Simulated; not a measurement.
# TlF (SMILES [F][Tl]), step by step

Aim: a structure relaxation (singlet TlF, BLYP-D3(BJ)/def2-SV(P)), then the harmonic vibrations (singlet TlF, BLYP-D3(BJ)/def2-SV(P)), then the energy (singlet TlF, MP2/def2-SV(P)), then the energy (doublet TlF+, UMP2/def2-SV(P)), then a structure relaxation (doublet TlF+, UBLYP-D3(BJ)/def2-SV(P)) of FTl. 

Program for the calculation: unnamed code.

1 further run of the same task is left out (set aside as unsound or not needed).

**Experimental background.**

From Huber and Herzberg, Constants of Diatomic Molecules, for the gas: bond length 2.08444 Å; harmonic wavenumber 477.3 cm⁻¹.

How close the calculation comes is told below.

## (1) Starting point

TlF: 2 atoms, total charge 0, spin state singlet. SMILES: `[F][Tl]`. All atoms were displaced at random from a relaxed shape. The run starts from this shape.

Bond lengths: F1–Tl2 1.917 Å.

## (2) A geometry optimisation at BLYP-D3(BJ)/def2-SV(P) (core potential) (run 1)

run.yaml

```yaml
basis:
  gaussian:
    orbitals: def2-SV_P_.json
crystal:
  periodic: [false, false, false]
  atoms:
    - symbol: F
      position_ang: [-0.028698, 0.123896, 0.080403]
    - symbol: Tl
      position_ang: [-0.053587, 0.059750, 1.996503]
hamiltonian:
  xc: {name: BLYP}
  dispersion: d3bj
relax: {}
```

The basis set def2-SV(P) is read from a file made from the Basis Set Exchange's data (not shown).

Run with:

```console
$ dft run run.yaml --threads 1 --pin off --max-ram 2610MiB --events-out events.jsonl --progress --plain --runs-dir runs
```

The program printed (excerpt; [...] marks lines left out):

```text
Warning: RAYON_NUM_THREADS=1 ignored (pool sized by the plan → 1); use --threads N
[...]
Functional definition: BLYP
  name "BLYP"
[...]
440 factors; their error is unknown
[...]
mean field -7409.23456990 eV, -272.2843482842 hartree, gradient 3.2e-6 eV, S^2 0.000000; 0 other end points of the search recorded, 0 dependent functions left out
[...]
reference -7409.23480439 eV, -272.2843569014 hartree; 15, 15 occupied and 25, 25 virtual orbitals, 440 factors
relax step   1: F+E_penalty+E_count = -7409.26948161 eV  Δ(F+E_penalty+E_count) = +0.000e0 eV  max|allowed force component| = 5.207e0 eV/Å  Δτ_max = 0.0000 Å  (25 SCF iters, accepted)
[...]
relax step   3: F+E_penalty+E_count = -7409.73114497 eV  Δ(F+E_penalty+E_count) = -4.628e-3 eV  max|allowed force component| = 2.274e-2 eV/Å  Δτ_max = 0.0115 Å  (28 SCF iters, accepted)
[...]
relax step   4: F+E_penalty+E_count = -7409.73116215 eV  Δ(F+E_penalty+E_count) = -1.719e-5 eV  max|allowed force component| = 1.817e-4 eV/Å  Δτ_max = 0.0008 Å  (18 SCF iters, accepted)
440 factors; their error is unknown
mean field -7409.69639445 eV, -272.3013200235 hartree, gradient 3.5e-5 eV, S^2 0.000000; 1 other end points of the search recorded, 0 dependent functions left out
[...]
reference -7409.69662766 eV, -272.3013285936 hartree; 15, 15 occupied and 25, 25 virtual orbitals, 440 factors
Total energy: -7409.73139536 eV, -272.3026062830 hartree
Atom 0 at    -0.027342     0.127392    -0.024012 Å, force     0.000002     0.000006    -0.000182 eV/Å
Atom 1 at    -0.054943     0.056254     2.100918 Å, force    -0.000002    -0.000006     0.000182 eV/Å
Dipole moment:    -0.009068    -0.023371     0.698117 e Å
```

Run time: 1.6 s. Hardware: 1 thread of AMD EPYC 9R45 (Zen 5), shared host.

Steps, from the record of the run:

```tsv
step	energy from the first frame kept (eV)	largest force (eV/Å)
1	0.0000	5.2105
2	-0.4570	0.3878
3	-0.4617	0.0228
4	-0.4617	0.0002
```

After the run. Bond lengths: F1–Tl2 2.126 Å.

## (3) Vibrational wavenumbers at BLYP-D3(BJ)/def2-SV(P) (core potential) (run 2)

job.yaml

```yaml
crystal:
  periodic: [false, false, false]
  atoms:
    - {symbol: F, position_ang: [-0.027342, 0.127392, -0.024012]}
    - {symbol: Tl, position_ang: [-0.054943, 0.056254, 2.100918]}
basis:
  gaussian:
    orbitals: def2-SV_P_.json
hamiltonian:
  xc: {name: BLYP}
  dispersion: d3bj
phonons:
  temperatures: {t_min: 100, t_max: 600, t_step: 100}
```

The basis set def2-SV(P) is read from a file made from the Basis Set Exchange's data (not shown).

Run with:

```console
$ dft run job.yaml --threads 1 --pin off --max-ram 2610MiB --events-out events.jsonl --progress --plain --runs-dir runs
```

The program printed:

```text
Warning: RAYON_NUM_THREADS=1 ignored (pool sized by the plan → 1); use --threads N
[... 9 lines left out ...]
440 factors; their error is unknown
[... 14 lines left out ...]
440 factors; their error is unknown
[... 10 lines left out ...]
440 factors; their error is unknown
[... 9 lines left out ...]
440 factors; their error is unknown
[... 4 lines left out ...]
440 factors; their error is unknown
[... 5 lines left out ...]
440 factors; their error is unknown
[... 4 lines left out ...]
440 factors; their error is unknown
[... 4 lines left out ...]
440 factors; their error is unknown
[... 4 lines left out ...]
440 factors; their error is unknown
[... 5 lines left out ...]
440 factors; their error is unknown
[... 6 lines left out ...]
Dipole moment:    -0.009068    -0.023372     0.698119 e Å
Vibrations: 484.44 cm⁻¹, zero-point energy 0.030031 eV
```

Run time: 2.8 s. Hardware: 1 thread of AMD EPYC 9R45 (Zen 5), shared host.

## (4) The energy at MP2/def2-SV(P) (core potential) (run 3)

molecule.yaml

```yaml
crystal:
  periodic: [false, false, false]
  atoms:
    - {symbol: F, position_ang: [-0.027342, 0.127392, -0.024012]}
    - {symbol: Tl, position_ang: [-0.054943, 0.056254, 2.100918]}
basis:
  gaussian:
    orbitals: def2-SV_P_.json
output: {orbitals: {seedname: orbitals}}
correlation:
  method: mp2
```

The basis set def2-SV(P) is read from a file made from the Basis Set Exchange's data (not shown).

Run with:

```console
$ dft run molecule.yaml --threads 1 --pin off --max-ram 2610MiB --events-out events.jsonl --progress --plain --runs-dir runs
```

The program printed:

```text
Warning: RAYON_NUM_THREADS=1 ignored (pool sized by the plan → 1); use --threads N
Functional definition: HF
  name "HF"
  exchange = exact_x
  correlation = 0
484 factors; integrals over basis functions are off by at most 2.8e-4 eV
mean field evaluation 1: about -7369.2730 eV, gradient 3.5e1 eV
mean field evaluation 2: about -7369.2820 eV, gradient 3.5e1 eV
mean field evaluation 4: about -7371.7660 eV, gradient 1.4e0 eV
mean field evaluation 8: about -7371.7759 eV, gradient 3.8e-4 eV
mean field -7371.77592650 eV, -270.9077685297 hartree, gradient 2.9e-6 eV, S^2 0.000000; 0 other end points of the search recorded, 0 dependent functions left out
5 core orbitals not correlated: weight in the atoms' cores, before any rotation towards them, 1.000 or more for the frozen orbitals, at most 0.000 for the correlated occupied ones
reference -7371.77592650 eV, -270.9077685297 hartree; 10, 10 occupied and 25, 25 virtual orbitals, 484 factors
second order -7.00596248 eV of doubles, -0.00000000 eV of singles
Total energy: -7378.78188898 eV, -271.1652329021 hartree
```

Run time: 0.24 s. Hardware: 1 thread of AMD EPYC 9R45 (Zen 5), shared host.

## (5) The doublet cation: the energy at UMP2/def2-SV(P) (core potential) (run 4)

in.yaml

```yaml
crystal:
  periodic: [false, false, false]
  atoms:
    - {symbol: F, position_ang: [-0.027342, 0.127392, -0.024012]}
    - {symbol: Tl, position_ang: [-0.054943, 0.056254, 2.100918]}
basis:
  gaussian:
    orbitals: def2-SV_P_.json
total_charge: 1
magnetization:
  spin_polarized: true
  initial_magnetization: 1
correlation:
  method: mp2
```

The basis set def2-SV(P) is read from a file made from the Basis Set Exchange's data (not shown).

Run with:

```console
$ dft run in.yaml --threads 1 --pin off --max-ram 2610MiB --events-out events.jsonl --progress --plain --runs-dir runs
```

The program printed (excerpt; [...] marks lines left out):

```text
Warning: RAYON_NUM_THREADS=1 ignored (pool sized by the plan → 1); use --threads N
[... 2 set-up lines as earlier in the session ...]
[...]
483 factors; integrals over basis functions are off by at most 2.8e-4 eV
[...]
mean field -7362.95562078 eV, -270.5836282730 hartree, gradient 1.5e-6 eV, S^2 0.798297; 9 other end points of the search recorded, 0 dependent functions left out
5 core orbitals not correlated: weight in the atoms' cores, before any rotation towards them, 1.000 or more for the frozen orbitals, at most 0.000 for the correlated occupied ones
reference -7362.95562078 eV, -270.5836282730 hartree; 10, 9 occupied and 25, 26 virtual orbitals, 483 factors
second order -5.49691303 eV of doubles, -0.00000000 eV of singles
Total energy: -7368.45253381 eV, -270.7856361008 hartree
```

It took 0.5 s on 1 thread of AMD EPYC 9R45 (Zen 5), shared host.

## (6) The doublet cation: a structure relaxation at UBLYP-D3(BJ)/def2-SV(P) (core potential) (run 5)

input.yaml

```yaml
crystal:
  periodic: [false, false, false]
  atoms:
    - {symbol: F, position_ang: [-0.027342, 0.127392, -0.024012]}
    - {symbol: Tl, position_ang: [-0.054943, 0.056254, 2.100918]}
basis:
  gaussian:
    orbitals: def2-SV_P_.json
total_charge: 1
magnetization:
  spin_polarized: true
  initial_magnetization: 1
hamiltonian:
  xc: {name: BLYP}
  dispersion: d3bj
relax: {}
```

The basis set def2-SV(P) is read from a file made from the Basis Set Exchange's data (not shown).

Run with:

```console
$ dft run input.yaml --threads 1 --pin off --max-ram 2610MiB --events-out events.jsonl --progress --plain --runs-dir runs
```

The program printed (excerpt; [...] marks lines left out):

```text
Warning: RAYON_NUM_THREADS=1 ignored (pool sized by the plan → 1); use --threads N
[...]
[... 2 set-up lines as earlier in the session ...]
[...]
440 factors; their error is unknown
[...]
mean field -7399.61243459 eV, -271.9307413337 hartree, gradient 4.0e-6 eV, S^2 0.753025; 4 other end points of the search recorded, 0 dependent functions left out
[...]
reference -7399.61267229 eV, -271.9307500692 hartree; 15, 14 occupied and 25, 26 virtual orbitals, 440 factors
relax step   1: F+E_penalty+E_count = -7399.64720229 eV  Δ(F+E_penalty+E_count) = +0.000e0 eV  max|allowed force component| = 3.097e-1 eV/Å  Δτ_max = 0.0000 Å  (79 SCF iters, accepted)
[...]
relax step   2: F+E_penalty+E_count = -7399.65240381 eV  Δ(F+E_penalty+E_count) = -5.202e-3 eV  max|allowed force component| = 1.040e-1 eV/Å  Δτ_max = 0.0127 Å  (31 SCF iters, accepted)
[...]
relax step   3: F+E_penalty+E_count = -7399.65315743 eV  Δ(F+E_penalty+E_count) = -7.536e-4 eV  max|allowed force component| = 7.962e-3 eV/Å  Δτ_max = 0.0068 Å  (29 SCF iters, accepted)
440 factors; their error is unknown
[...]
mean field -7399.61841451 eV, -271.9309610919 hartree, gradient 2.2e-5 eV, S^2 0.753078; 5 other end points of the search recorded, 0 dependent functions left out
[...]
reference -7399.61865167 eV, -271.9309698071 hartree; 15, 14 occupied and 25, 26 virtual orbitals, 440 factors
Total energy: -7399.65339458 eV, -271.9322465858 hartree
Atom 0 at    -0.027088     0.128047    -0.043572 Å, force     0.000103     0.000267    -0.007962 eV/Å
Atom 1 at    -0.055197     0.055599     2.120478 Å, force    -0.000103    -0.000267     0.007962 eV/Å
Dipole moment:    -0.005836    -0.015042     0.449322 e Å
```

Wall time 3 s (1 thread of AMD EPYC 9R45 (Zen 5), shared host).

Steps, from the record of the run:

```tsv
step	energy from the first frame kept (eV)	largest force (eV/Å)
1	0.0000	0.3099
2	-0.0052	0.1041
3	-0.0060	0.0080
```

After the run. Bond lengths: F1–Tl2 2.165 Å.

## (7) Results

| quantity | value |
| --- | --- |
| run 1, BLYP-D3(BJ)/def2-SV(P): total energy at the end | -272.30261 Eh |
| run 1, BLYP-D3(BJ)/def2-SV(P): dipole moment | 3.36 D |
| run 1, BLYP-D3(BJ)/def2-SV(P): bond length | 2.126 Å |
| run 1, BLYP-D3(BJ)/def2-SV(P): dispersion energy | -3.35 kJ/mol |
| run 2, BLYP-D3(BJ)/def2-SV(P): largest force on an atom | 0.000 eV/Å |
| run 2, BLYP-D3(BJ)/def2-SV(P): harmonic wavenumber | 484 cm⁻¹ |
| run 2, BLYP-D3(BJ)/def2-SV(P): zero-point energy | 2.9 kJ/mol |
| run 3, MP2/def2-SV(P): total energy | -271.16523 Eh |
| run 3, MP2/def2-SV(P): HOMO energy (Hartree–Fock orbitals) | -10.43 eV |
| run 3, MP2/def2-SV(P): LUMO energy (Hartree–Fock orbitals) | 0.80 eV |
| run 3, MP2/def2-SV(P): HOMO–LUMO gap (Hartree–Fock orbitals) | 11.23 eV |
| run 3, MP2/def2-SV(P): correlation energy (5 core orbitals frozen) | -257.5 mEh |
| doublet cation, run 4: total energy | -270.78564 Eh |
| doublet cation, run 4: correlation energy (5 core orbitals frozen) | -202.0 mEh |
| doublet cation, run 4: ⟨S²⟩ of the reference determinant | 0.798 |
| doublet cation, run 5: total energy at the end | -271.93225 Eh |
| doublet cation, run 5: bond length | 2.165 Å |
| doublet cation, run 5: dispersion energy | -3.35 kJ/mol |
| doublet cation, run 5: ⟨S²⟩ | 0.753 |
| vertical ionisation energy (to the doublet cation), MP2/def2-SV(P) | 10.329 eV |
| adiabatic ionisation energy (to the doublet cation, no zero-point term), BLYP-D3(BJ)/def2-SV(P) | 10.078 eV |

In words: At MP2/def2-SV(P): the vertical ionisation energy comes to 10.33 eV (997 kJ/mol). At BLYP-D3(BJ)/def2-SV(P): the adiabatic ionisation energy (to the doublet cation, no zero-point term) is 10.08 eV (972 kJ/mol). The optimisation (run 1, BLYP-D3(BJ)/def2-SV(P)) took 3 steps and changed the energy by -0.462 eV. The one mode (run 2, BLYP-D3(BJ)/def2-SV(P)) is real, so the shape is a minimum at this level. At BLYP-D3(BJ)/def2-SV(P): Experiment gives 477 cm⁻¹ for the harmonic wavenumber (Huber and Herzberg, Constants of Diatomic Molecules), so the computed value is 7 cm⁻¹ (1.5 %) too high. The optimisation (doublet cation, run 5) took 2 steps and changed the energy by -0.006 eV.
